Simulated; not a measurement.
# Molecular dynamics of LiZnRhF6

input.yaml

```yaml
crystal:
  lattice:
    - [-4.762509, -4.762509, 0.0]
    - [4.762509, -4.762509, 0.0]
    - [0.0, 0.0, 9.43747]
  atoms:
    - { symbol: Li, position: [-0.05293116, 0.50761372, 0.49202259] }
    - { symbol: Li, position: [0.52878716, 0.49227114, 0.99828075] }
    - { symbol: Zn, position: [0.03131554, 0.52175889, 0.1691083] }
    - { symbol: Zn, position: [0.50217386, 0.53450634, 0.66265718] }
    - { symbol: Rh, position: [0.00524194, 0.47605746, 0.8352063] }
    - { symbol: Rh, position: [0.48540454, 0.50665903, 0.34143345] }
    - { symbol: F, position: [-0.01243861, 0.17562141, 0.50955445] }
    - { symbol: F, position: [-0.02484794, 0.80056637, 0.46896325] }
    - { symbol: F, position: [0.18858665, 0.48423222, 1.00037234] }
    - { symbol: F, position: [0.78958948, 0.50773784, 0.99598892] }
    - { symbol: F, position: [-0.01461611, 0.19992027, 0.16185971] }
    - { symbol: F, position: [-0.01598646, 0.81240721, 0.14880229] }
    - { symbol: F, position: [0.20800662, 0.49099498, 0.67626912] }
    - { symbol: F, position: [0.82155343, 0.4967752, 0.66594853] }
    - { symbol: F, position: [0.02014532, 0.79881987, 0.82991039] }
    - { symbol: F, position: [0.00036563, 0.20075528, 0.82993473] }
    - { symbol: F, position: [0.79163057, 0.48277139, 0.35376059] }
    - { symbol: F, position: [0.18988933, 0.53261718, 0.35019286] }
    - { symbol: Li, position: [0.45520432, -0.00219412, 0.4755754] }
    - { symbol: Li, position: [0.00864626, -0.00969654, 1.00125417] }
    - { symbol: Zn, position: [0.52314484, 0.01308896, 0.17294744] }
    - { symbol: Zn, position: [0.01013277, -0.00920916, 0.68083608] }
    - { symbol: Rh, position: [0.50580783, -0.01181797, 0.83131432] }
    - { symbol: Rh, position: [-0.00604292, 0.00843234, 0.32138357] }
    - { symbol: F, position: [0.46459879, 0.7161822, 0.50319854] }
    - { symbol: F, position: [0.45376636, 0.30050026, 0.4953299] }
    - { symbol: F, position: [0.69102963, -0.02462159, 0.98587511] }
    - { symbol: F, position: [0.32407618, -0.016101, 1.00817293] }
    - { symbol: F, position: [0.47961057, 0.6956884, 0.18353364] }
    - { symbol: F, position: [0.48240041, 0.28433826, 0.1741528] }
    - { symbol: F, position: [0.69342463, -0.00021635, 0.65794512] }
    - { symbol: F, position: [0.29849543, 0.01460476, 0.6792745] }
    - { symbol: F, position: [0.50536307, 0.28188351, 0.81064458] }
    - { symbol: F, position: [0.5194757, 0.68853913, 0.83161662] }
    - { symbol: F, position: [0.29609549, -0.0139738, 0.31327015] }
    - { symbol: F, position: [0.6939795, -0.00068193, 0.34404219] }
basis:
  ecutwfc: 420.0
kpoints:
  mp_grid: { grid: [2, 2, 1] }
hamiltonian:
  xc: pbe
scf:
  occupations: { method: fermi_dirac, width: 0.05 }
  lower_state_search: "off"
md:
  timestep: 1
  n_steps: 370
  ensemble: nvt_nose_hoover
  temperature: 910.0
  initial_velocities: maxwell_boltzmann
  seed: 718376
  nose_hoover: { tau: 200.0, chain_length: 5 }
```

Command:

```bash
$ dft run input.yaml --threads 2 --pin off --max-ram 5120MiB --backend cpu --events-out ev --progress --plain --runs-dir out
```

It goes on from the last frame of an earlier run, with new velocities.

Output, in part (step lines):

```
md step     0: t =     0.00 fs  T =   910.0 K  F+E_penalty+E_count = -59113.98504189 eV  E_kin = 4.116931 eV  conserved = -59109.86811093 eV  (10 SCF iters)
md step     1: t =     1.00 fs  T =   905.9 K  F+E_penalty+E_count = -59113.96627552 eV  E_kin = 4.098166 eV  conserved = -59109.86810998 eV  (9 SCF iters)
md step     2: t =     2.00 fs  T =   901.8 K  F+E_penalty+E_count = -59113.94796763 eV  E_kin = 4.079863 eV  conserved = -59109.86810593 eV  (9 SCF iters)
md step     3: t =     3.00 fs  T =   897.8 K  F+E_penalty+E_count = -59113.92998633 eV  E_kin = 4.061891 eV  conserved = -59109.86809908 eV  (9 SCF iters)
md step     4: t =     4.00 fs  T =   893.9 K  F+E_penalty+E_count = -59113.91222387 eV  E_kin = 4.044143 eV  conserved = -59109.86809039 eV  (9 SCF iters)
md step     5: t =     5.00 fs  T =   890.0 K  F+E_penalty+E_count = -59113.89458897 eV  E_kin = 4.026524 eV  conserved = -59109.86808354 eV  (4 SCF iters)
md step     6: t =     6.00 fs  T =   886.1 K  F+E_penalty+E_count = -59113.87698666 eV  E_kin = 4.008939 eV  conserved = -59109.86807953 eV  (3 SCF iters)
md step     7: t =     7.00 fs  T =   882.2 K  F+E_penalty+E_count = -59113.85929877 eV  E_kin = 3.991272 eV  conserved = -59109.86807755 eV  (3 SCF iters)
[... lines left out ...]
```

The steps, from the saved trajectory:

```tsv
time (fs)	T (K)	potential energy less start (eV)	conserved less start (meV/atom)
0	910	0.000	0.00
12	861	0.222	0.00
24	800	0.498	0.01
36	758	0.692	-0.01
48	575	1.531	0.03
60	740	0.797	-0.01
72	851	0.320	-0.01
84	722	0.933	0.03
96	771	0.740	0.02
108	886	0.258	-0.01
120	772	0.816	0.04
132	866	0.434	-0.01
144	810	0.738	0.03
156	885	0.451	0.00
168	796	0.912	0.02
180	802	0.940	0.00
192	757	1.207	0.01
204	668	1.671	0.03
216	865	0.849	0.02
228	1068	0.030	-0.02
240	892	0.918	0.04
252	939	0.791	0.00
264	895	1.078	0.04
276	946	0.928	-0.01
288	791	1.708	0.05
300	873	1.412	0.00
312	798	1.820	0.04
324	939	1.254	0.02
336	1112	0.548	0.01
348	1048	0.908	0.02
360	918	1.547	0.04
```

All steps were run. The conserved energy stayed within 0.05 meV per atom of its start (net change 0.027 meV per atom), so the integration is sound. A run of 0.37 ps of so small a system gives no equilibrium averages. Limits of this set-up: coarse k mesh.

Mean squared displacements from the first frame to the last, about the centre of mass: Li 0.20 Å², Zn 0.03 Å², Rh 0.02 Å², F 0.10 Å².

Last frame:

```xyz
36
Lattice="-4.7625 -4.7625 0.0000 4.7625 -4.7625 0.0000 0.0000 0.0000 9.4375" Properties=species:S:1:pos:R:3
Li 2.369 -2.028 4.588
Li -0.167 -4.510 9.378
Zn 2.392 -2.544 1.621
Zn 0.070 -4.759 6.256
Rh 2.209 -2.385 7.846
Rh -0.009 -4.750 3.235
F 0.928 -0.849 4.651
F 3.881 -3.817 4.454
F 1.229 -3.026 9.471
F -1.506 -6.187 9.348
F 0.729 -1.135 1.618
F 3.549 -4.058 1.645
F 1.338 -3.236 6.203
F -1.543 -6.473 6.239
F 3.362 -3.954 8.005
F 1.021 -0.793 7.980
F -1.550 -6.229 3.114
F 1.510 -3.526 3.292
Li -2.191 -2.243 4.775
Li 0.096 -0.658 9.336
Zn -2.304 -2.610 1.712
Zn -0.163 0.223 6.368
Rh -2.314 -2.321 7.655
Rh 0.095 0.072 3.099
F 1.152 -5.745 4.562
F -0.900 -3.879 4.836
F -3.223 -3.118 9.181
F -1.471 -1.551 9.462
F 1.046 -5.688 1.969
F -0.606 -3.644 1.520
F -3.458 -3.035 6.314
F -0.939 -1.530 6.256
F -1.132 -4.211 7.784
F 1.210 -5.640 7.953
F -1.290 -1.368 3.322
F -3.260 -3.264 3.344
```

Run time: 23 min on 2 threads of AMD EPYC 9R14 (Zen 4) (shared host), peak memory 1.4 GiB.
